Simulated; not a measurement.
**LaBe13 (Fm-3c): from the first guess to the electronic structure**

Aim: bring LaBe13 (Fm-3c) to zero pressure, then compute its bands, density of states and charges.

Method: DFT r²SCAN, scalar-relativistic, plane waves, PAW (the target; the first runs use scalar-relativistic PBE).

**Experimental background.**

From “Low-Temperature X-ray Crystal Structure Analysis of the Cage-Structured Compounds MBe13 (M = La, Sm, and U)”, 2018, arxiv:1804.10311, for a powder of LaBe13 at 300 K: lattice constant a 10.506 ± 0.003 Å.

How close the calculation comes is told below.

## (1) Starting point

It takes space group Fm-3c (No. 226, cubic). Conventional cell: a = 10.407 Å, b = 10.407 Å, c = 10.407 Å, α = 90.00°, β = 90.00°, γ = 90.00°. La (site symmetry 432) has 24 Be at 3.07 Å as nearest neighbours. Be (site symmetry m-3) is surrounded by 12 Be at 2.17 Å. Be (site symmetry m) has 10 Be at 2.17 to 2.34 Å as nearest neighbours.

As a file:

```cif
data_structure
_symmetry_space_group_name_H-M 'Fm-3c'
_symmetry_Int_Tables_number 226
_cell_length_a 10.4075
_cell_length_b 10.4075
_cell_length_c 10.4075
_cell_angle_alpha 90.000
_cell_angle_beta 90.000
_cell_angle_gamma 90.000
_cell_volume 1127.29
loop_
_atom_site_label
_atom_site_type_symbol
_atom_site_symmetry_multiplicity
_atom_site_Wyckoff_symbol
_atom_site_fract_x
_atom_site_fract_y
_atom_site_fract_z
_atom_site_occupancy
La1 La 8 a 0.75000 0.75000 0.75000 1
Be1 Be 8 b 0.00000 0.00000 0.00000 1
Be2 Be 96 i 0.38777 0.00000 0.67520 1
```

## (2) Relaxing cell and atoms (PBE, 4×4×4 mesh)

Contents of input.yaml:

```yaml
crystal:
  lattice:
    - [0.0, 5.2037354, 5.2037354]
    - [5.2037354, 0.0, 5.2037354]
    - [5.2037354, 5.2037354, 0.0]
  atoms:
    - { symbol: La, position: [0.25, 0.25, 0.25] }
    - { symbol: La, position: [0.75, 0.75, 0.75] }
    - { symbol: Be, position: [0.5, 0.5, 0.5] }
    - { symbol: Be, position: [0.0, 0.0, 0.0] }
    - { symbol: Be, position: [0.7874247, 0.56297032, 0.2125753] }
    - { symbol: Be, position: [0.2125753, 0.43702968, 0.7874247] }
    - { symbol: Be, position: [0.56297032, 0.7874247, 0.43702968] }
    - { symbol: Be, position: [0.43702968, 0.2125753, 0.56297032] }
    - { symbol: Be, position: [0.2874247, 0.93702968, 0.7125753] }
    - { symbol: Be, position: [0.7125753, 0.06297032, 0.2874247] }
    - { symbol: Be, position: [0.93702968, 0.2874247, 0.06297032] }
    - { symbol: Be, position: [0.06297032, 0.7125753, 0.93702968] }
    - { symbol: Be, position: [0.2125753, 0.7874247, 0.56297032] }
    - { symbol: Be, position: [0.7874247, 0.2125753, 0.43702968] }
    - { symbol: Be, position: [0.43702968, 0.56297032, 0.7874247] }
    - { symbol: Be, position: [0.56297032, 0.43702968, 0.2125753] }
    - { symbol: Be, position: [0.7125753, 0.2874247, 0.93702968] }
    - { symbol: Be, position: [0.2874247, 0.7125753, 0.06297032] }
    - { symbol: Be, position: [0.06297032, 0.93702968, 0.2874247] }
    - { symbol: Be, position: [0.93702968, 0.06297032, 0.7125753] }
    - { symbol: Be, position: [0.56297032, 0.2125753, 0.7874247] }
    - { symbol: Be, position: [0.43702968, 0.7874247, 0.2125753] }
    - { symbol: Be, position: [0.7874247, 0.43702968, 0.56297032] }
    - { symbol: Be, position: [0.2125753, 0.56297032, 0.43702968] }
    - { symbol: Be, position: [0.93702968, 0.7125753, 0.2874247] }
    - { symbol: Be, position: [0.06297032, 0.2874247, 0.7125753] }
    - { symbol: Be, position: [0.2874247, 0.06297032, 0.93702968] }
    - { symbol: Be, position: [0.7125753, 0.93702968, 0.06297032] }
basis:
  ecutwfc: 420
  ecutrho_ratio: 4
kpoints:
  mp_grid: { grid: [4, 4, 4] }
hamiltonian:
  xc: pbe
scf:
  occupations: { method: gaussian, width: 0.05 }
output:
  forces: true
  stress: true
  eigenvalues: true
relax:
  f_tol: 0.03
  max_steps: 60
  cell: { stress_tol: 0.3 }
```

Started as:

```console
> dft run input.yaml --threads 4 --pin off --max-ram 10240MiB --backend cpu --events-out ev --progress --plain --runs-dir out
```

Log, cut to the lines that bear on the results:

```text
Warning: RAYON_NUM_THREADS=4 ignored (pool sized by the plan → 4); use --threads N
[...]
Pseudopotentials: kind: paw
Pseudopotential: La, paw, valence charge 11, recommended cutoff 420 eV (normal), La.paw
Pseudopotential: Be, paw, valence charge 2, recommended cutoff 420 eV (normal), Be.paw
Functional definition: PBE
[...]
Crystal: 28 atoms, lattice volume = 281.822 Å³
Basis set: ecut = 420 eV, 5577 PW (Γ), exchange–correlation on 100×100×100 points (8 copies of the dense FFT grid, shifted against one another)
Bands: 65, of which v1, the nominal top of the filled ones, is band 37 counted from 1 (36 counted from 0)
Symmetry: 48 space group operations
Space group: Fm-3c (ITA 226), of the structure as read, at distance tolerance 6.6e-5 Å
k-points: 8 of 64
[...]
SCF iter   1: F=—  HF=-14915.808812 eV  |F-HF|=—  |Δ(HF+E_count)|=         —  Δρ=2.08e-3  dr2=1.94e-2  ethr=1.77e-3  ⟨swp⟩=8.5  Hψ=3290  notcnv=0  defer=55
[...]
relax step   1: F+E_penalty+E_count = -14915.80593796 eV  Δ(F+E_penalty+E_count) = +0.000e0 eV  max|allowed force component| = 4.070e-2 eV/Å  Δτ_max = 0.0000 Å  P = -0.704 GPa  Ω = 281.822 Å³  (6 SCF iters, dr2 threshold 1.00e-7 eV, accepted)
[...]
    - { symbol: Be, position: [0.7127926960579847, 0.06308504324317127, 0.2872073039420154] }
    - { symbol: Be, position: [0.9369149567568287, 0.2872073039420153, 0.06308504324317132] }
    - { symbol: Be, position: [0.06308504324317149, 0.7127926960579845, 0.9369149567568287] }
    - { symbol: Be, position: [0.21279269605798456, 0.7872073039420153, 0.5630850432431713] }
    - { symbol: Be, position: [0.7872073039420151, 0.21279269605798473, 0.4369149567568286] }
    - { symbol: Be, position: [0.43691495675682857, 0.5630850432431714, 0.7872073039420151] }
    - { symbol: Be, position: [0.5630850432431713, 0.43691495675682873, 0.21279269605798468] }
    - { symbol: Be, position: [0.7127926960579845, 0.28720730394201555, 0.9369149567568285] }
    - { symbol: Be, position: [0.28720730394201544, 0.7127926960579846, 0.06308504324317132] }
    - { symbol: Be, position: [0.06308504324317132, 0.9369149567568287, 0.2872073039420153] }
    - { symbol: Be, position: [0.9369149567568285, 0.06308504324317149, 0.7127926960579845] }
    - { symbol: Be, position: [0.5630850432431713, 0.21279269605798456, 0.7872073039420153] }
    - { symbol: Be, position: [0.4369149567568286, 0.7872073039420151, 0.21279269605798468] }
    - { symbol: Be, position: [0.7872073039420152, 0.43691495675682857, 0.5630850432431715] }
    - { symbol: Be, position: [0.21279269605798462, 0.5630850432431713, 0.43691495675682873] }
    - { symbol: Be, position: [0.9369149567568285, 0.7127926960579845, 0.28720730394201566] }
    - { symbol: Be, position: [0.0630850432431713, 0.28720730394201544, 0.7127926960579846] }
    - { symbol: Be, position: [0.2872073039420153, 0.06308504324317135, 0.9369149567568288] }
    - { symbol: Be, position: [0.7127926960579845, 0.9369149567568285, 0.06308504324317143] }
```

Wall time 8.9 s (4 threads of Arm Neoverse V2, shared host); peak memory 0.94 GiB.

Step by step:

| step | energy from step 1 (meV/atom) | largest force component (eV/Å) | pressure (GPa) | volume (Å³/atom) |
| --- | --- | --- | --- | --- |
| 1 | 0.0 | 0.041 | -0.70 | 10.065 |
| 2 | -0.2 | 0.023 | -0.16 | 10.017 |
| 3 | -0.2 | 0.023 | -0.16 | 10.017 |

Step 1 is the start. Step 3 repeats the geometry before it on a plane-wave basis chosen anew for the final cell, which leaves the energy as it was. The run keeps the 48 symmetry operations that it found, so it can't reach a distortion that breaks them.

In short: volume 10.017 Å³/atom, pressure -0.16 GPa, no gap.

## (3) First run at r²SCAN

Contents of input.yaml:

```yaml
crystal:
  lattice:
    - [0.0, 5.1954979309, 5.1954979309]
    - [5.1954979309, 0.0, 5.1954979309]
    - [5.1954979309, 5.1954979309, 0.0]
  atoms:
    - { symbol: La, position: [0.25, 0.25, 0.25] }
    - { symbol: La, position: [0.75, 0.75, 0.75] }
    - { symbol: Be, position: [0.5, 0.5, 0.5] }
    - { symbol: Be, position: [0.0, 0.0, 0.0] }
    - { symbol: Be, position: [0.7872073039, 0.5630850432, 0.2127926961] }
    - { symbol: Be, position: [0.2127926961, 0.4369149568, 0.7872073039] }
    - { symbol: Be, position: [0.5630850432, 0.7872073039, 0.4369149568] }
    - { symbol: Be, position: [0.4369149568, 0.2127926961, 0.5630850432] }
    - { symbol: Be, position: [0.2872073039, 0.9369149568, 0.7127926961] }
    - { symbol: Be, position: [0.7127926961, 0.0630850432, 0.2872073039] }
    - { symbol: Be, position: [0.9369149568, 0.2872073039, 0.0630850432] }
    - { symbol: Be, position: [0.0630850432, 0.7127926961, 0.9369149568] }
    - { symbol: Be, position: [0.2127926961, 0.7872073039, 0.5630850432] }
    - { symbol: Be, position: [0.7872073039, 0.2127926961, 0.4369149568] }
    - { symbol: Be, position: [0.4369149568, 0.5630850432, 0.7872073039] }
    - { symbol: Be, position: [0.5630850432, 0.4369149568, 0.2127926961] }
    - { symbol: Be, position: [0.7127926961, 0.2872073039, 0.9369149568] }
    - { symbol: Be, position: [0.2872073039, 0.7127926961, 0.0630850432] }
    - { symbol: Be, position: [0.0630850432, 0.9369149568, 0.2872073039] }
    - { symbol: Be, position: [0.9369149568, 0.0630850432, 0.7127926961] }
    - { symbol: Be, position: [0.5630850432, 0.2127926961, 0.7872073039] }
    - { symbol: Be, position: [0.4369149568, 0.7872073039, 0.2127926961] }
    - { symbol: Be, position: [0.7872073039, 0.4369149568, 0.5630850432] }
    - { symbol: Be, position: [0.2127926961, 0.5630850432, 0.4369149568] }
    - { symbol: Be, position: [0.9369149568, 0.7127926961, 0.2872073039] }
    - { symbol: Be, position: [0.0630850432, 0.2872073039, 0.7127926961] }
    - { symbol: Be, position: [0.2872073039, 0.0630850432, 0.9369149568] }
    - { symbol: Be, position: [0.7127926961, 0.9369149568, 0.0630850432] }
basis:
  ecutwfc: 500
  ecutrho_ratio: 4
kpoints:
  mp_grid: { grid: [6, 6, 6] }
hamiltonian:
  xc: r2scan
scf:
  occupations: { method: gaussian, width: 0.05 }
output:
  forces: true
  stress: true
  eigenvalues: true
relax:
  f_tol: 0.02
  max_steps: 40
```

Started as:

```console
> dft run input.yaml --threads 4 --pin off --max-ram 10240MiB --backend cpu --events-out ev --progress --plain --runs-dir out
```

Log, cut to the lines that bear on the results:

```text
Warning: output.stress: scf.convergence.dr2_threshold = 1e-7 eV (the SCF's general default) is looser than the 2.8e-9 eV advised for a printed stress (1e-10 eV for each atom of the cell: 28). What an SCF threshold leaves in a stress goes as its square root, and in the free energy as the [...]
Warning: RAYON_NUM_THREADS=4 ignored (pool sized by the plan → 4); use --threads N
[...]
Pseudopotentials: kind: paw
Pseudopotential: La, paw, valence charge 11, recommended cutoff 500 eV (meta_gga), La.paw
Pseudopotential: Be, paw, valence charge 2, recommended cutoff 500 eV (meta_gga), Be.paw
Functional definition: r2SCAN
[...]
Crystal: 28 atoms, lattice volume = 280.486 Å³
Basis set: ecut = 500 eV, 7119 PW (Γ), exchange–correlation on 216×216×216 points (64 copies of the dense FFT grid, shifted against one another)
Bands: 65, of which v1, the nominal top of the filled ones, is band 37 counted from 1 (36 counted from 0)
Symmetry: 48 space group operations
Space group: Fm-3c (ITA 226), of the structure as read, at distance tolerance 6.5e-5 Å
[...]
    - { symbol: Be, position: [0.5632544977760332, 0.4367455022239668, 0.21310536043012152] }
    - { symbol: Be, position: [0.7131053604301213, 0.2868946395698787, 0.9367455022239666] }
    - { symbol: Be, position: [0.2868946395698785, 0.7131053604301215, 0.0632544977760332] }
    - { symbol: Be, position: [0.0632544977760332, 0.9367455022239668, 0.2868946395698786] }
    - { symbol: Be, position: [0.9367455022239666, 0.06325449777603337, 0.7131053604301214] }
    - { symbol: Be, position: [0.5632544977760332, 0.21310536043012146, 0.7868946395698784] }
    - { symbol: Be, position: [0.43674550222396685, 0.7868946395698786, 0.21310536043012152] }
    - { symbol: Be, position: [0.7868946395698786, 0.4367455022239668, 0.5632544977760331] }
    - { symbol: Be, position: [0.21310536043012152, 0.5632544977760332, 0.43674550222396685] }
    - { symbol: Be, position: [0.9367455022239667, 0.7131053604301213, 0.2868946395698788] }
    - { symbol: Be, position: [0.06325449777603323, 0.2868946395698785, 0.7131053604301215] }
    - { symbol: Be, position: [0.2868946395698786, 0.06325449777603318, 0.9367455022239669] }
    - { symbol: Be, position: [0.7131053604301214, 0.9367455022239666, 0.06325449777603342] }
```

Run time: 26 s. Hardware: 4 threads of Arm Neoverse V2, shared host; peak memory 1.7 GiB.

How the relaxation went:

| step | energy from step 1 (meV/atom) | largest force component (eV/Å) |
| --- | --- | --- |
| 1 | 0.0 | 0.034 |
| 2 | -0.1 | 0.013 |

Step 1 is the start.

In short: volume 10.017 Å³/atom, pressure 0.51 GPa, a metal on this mesh.

## (4) Volume 10.057 Å³/atom, atoms relaxed

Contents of input.yaml:

```yaml
crystal:
  lattice:
    - [0.0, 5.2024160455, 5.2024160455]
    - [5.2024160455, 0.0, 5.2024160455]
    - [5.2024160455, 5.2024160455, 0.0]
  atoms:
    - { symbol: La, position: [0.25, 0.25, 0.25] }
    - { symbol: La, position: [0.75, 0.75, 0.75] }
    - { symbol: Be, position: [0.5, 0.5, 0.5] }
    - { symbol: Be, position: [0.0, 0.0, 0.0] }
    - { symbol: Be, position: [0.7868946396, 0.5632544978, 0.2131053604] }
    - { symbol: Be, position: [0.2131053604, 0.4367455022, 0.7868946396] }
    - { symbol: Be, position: [0.5632544978, 0.7868946396, 0.4367455022] }
    - { symbol: Be, position: [0.4367455022, 0.2131053604, 0.5632544978] }
    - { symbol: Be, position: [0.2868946396, 0.9367455022, 0.7131053604] }
    - { symbol: Be, position: [0.7131053604, 0.0632544978, 0.2868946396] }
    - { symbol: Be, position: [0.9367455022, 0.2868946396, 0.0632544978] }
    - { symbol: Be, position: [0.0632544978, 0.7131053604, 0.9367455022] }
    - { symbol: Be, position: [0.2131053604, 0.7868946396, 0.5632544978] }
    - { symbol: Be, position: [0.7868946396, 0.2131053604, 0.4367455022] }
    - { symbol: Be, position: [0.4367455022, 0.5632544978, 0.7868946396] }
    - { symbol: Be, position: [0.5632544978, 0.4367455022, 0.2131053604] }
    - { symbol: Be, position: [0.7131053604, 0.2868946396, 0.9367455022] }
    - { symbol: Be, position: [0.2868946396, 0.7131053604, 0.0632544978] }
    - { symbol: Be, position: [0.0632544978, 0.9367455022, 0.2868946396] }
    - { symbol: Be, position: [0.9367455022, 0.0632544978, 0.7131053604] }
    - { symbol: Be, position: [0.5632544978, 0.2131053604, 0.7868946396] }
    - { symbol: Be, position: [0.4367455022, 0.7868946396, 0.2131053604] }
    - { symbol: Be, position: [0.7868946396, 0.4367455022, 0.5632544978] }
    - { symbol: Be, position: [0.2131053604, 0.5632544978, 0.4367455022] }
    - { symbol: Be, position: [0.9367455022, 0.7131053604, 0.2868946396] }
    - { symbol: Be, position: [0.0632544978, 0.2868946396, 0.7131053604] }
    - { symbol: Be, position: [0.2868946396, 0.0632544978, 0.9367455022] }
    - { symbol: Be, position: [0.7131053604, 0.9367455022, 0.0632544978] }
basis:
  ecutwfc: 500
  ecutrho_ratio: 4
kpoints:
  mp_grid: { grid: [6, 6, 6] }
hamiltonian:
  xc: r2scan
scf:
  occupations: { method: gaussian, width: 0.05 }
output:
  forces: true
  stress: true
  eigenvalues: true
relax:
  f_tol: 0.01
  max_steps: 40
```

Started as:

```console
> dft run input.yaml --threads 4 --pin off --max-ram 10240MiB --backend cpu --events-out ev --progress --plain --runs-dir out
```

Log, cut to the lines that bear on the results:

```text
Warning: output.stress: scf.convergence.dr2_threshold = 1e-7 eV (the SCF's general default) is looser than the 2.8e-9 eV advised for a printed stress (1e-10 eV for each atom of the cell: 28). What an SCF threshold leaves in a stress goes as its square root, and in the free energy as the [...]
Warning: RAYON_NUM_THREADS=4 ignored (pool sized by the plan → 4); use --threads N
[...]
Pseudopotentials: kind: paw
Pseudopotential: La, paw, valence charge 11, recommended cutoff 500 eV (meta_gga), La.paw
Pseudopotential: Be, paw, valence charge 2, recommended cutoff 500 eV (meta_gga), Be.paw
Functional definition: r2SCAN
[...]
Crystal: 28 atoms, lattice volume = 281.608 Å³
Basis set: ecut = 500 eV, 7119 PW (Γ), exchange–correlation on 216×216×216 points (64 copies of the dense FFT grid, shifted against one another)
Bands: 65, of which v1, the nominal top of the filled ones, is band 37 counted from 1 (36 counted from 0)
Symmetry: 48 space group operations
Space group: Fm-3c (ITA 226), of the structure as read, at distance tolerance 6.6e-5 Å
[...]
    - { symbol: Be, position: [0.5633182732053976, 0.4366817267946023, 0.21327266693354768] }
    - { symbol: Be, position: [0.7132726669335476, 0.2867273330664522, 0.9366817267946024] }
    - { symbol: Be, position: [0.28672733306645226, 0.7132726669335476, 0.06331827320539768] }
    - { symbol: Be, position: [0.06331827320539762, 0.9366817267946023, 0.2867273330664522] }
    - { symbol: Be, position: [0.9366817267946024, 0.06331827320539757, 0.7132726669335476] }
    - { symbol: Be, position: [0.5633182732053976, 0.21327266693354768, 0.7867273330664523] }
    - { symbol: Be, position: [0.43668172679460243, 0.7867273330664524, 0.21327266693354752] }
    - { symbol: Be, position: [0.7867273330664524, 0.43668172679460243, 0.5633182732053975] }
    - { symbol: Be, position: [0.21327266693354768, 0.5633182732053976, 0.43668172679460227] }
    - { symbol: Be, position: [0.9366817267946024, 0.7132726669335476, 0.28672733306645226] }
    - { symbol: Be, position: [0.06331827320539762, 0.28672733306645226, 0.7132726669335476] }
    - { symbol: Be, position: [0.28672733306645226, 0.06331827320539762, 0.9366817267946024] }
    - { symbol: Be, position: [0.7132726669335476, 0.9366817267946024, 0.06331827320539751] }
```

Wall time 26 s (4 threads of Arm Neoverse V2, shared host); peak memory 1.7 GiB.

How the relaxation went:

| step | energy from step 1 (meV/atom) | largest force component (eV/Å) |
| --- | --- | --- |
| 1 | 0.0 | 0.016 |
| 2 | 0.0 | 0.006 |

Step 1 is the start.

This gives: volume 10.057 Å³/atom, pressure 0.09 GPa, metallic.

## (5) The way to zero pressure

| step | level | mesh | relaxed | volume (Å³/atom) | pressure (GPa) |
| --- | --- | --- | --- | --- | --- |
| 2 | PBE | 4×4×4 | all | 10.017 | -0.16 |
| 3 | r²SCAN | 6×6×6 | atoms | 10.017 | 0.51 |
| 4 | r²SCAN | 6×6×6 | atoms | 10.057 | 0.09 |

(Part 1 of 2 ends here.)
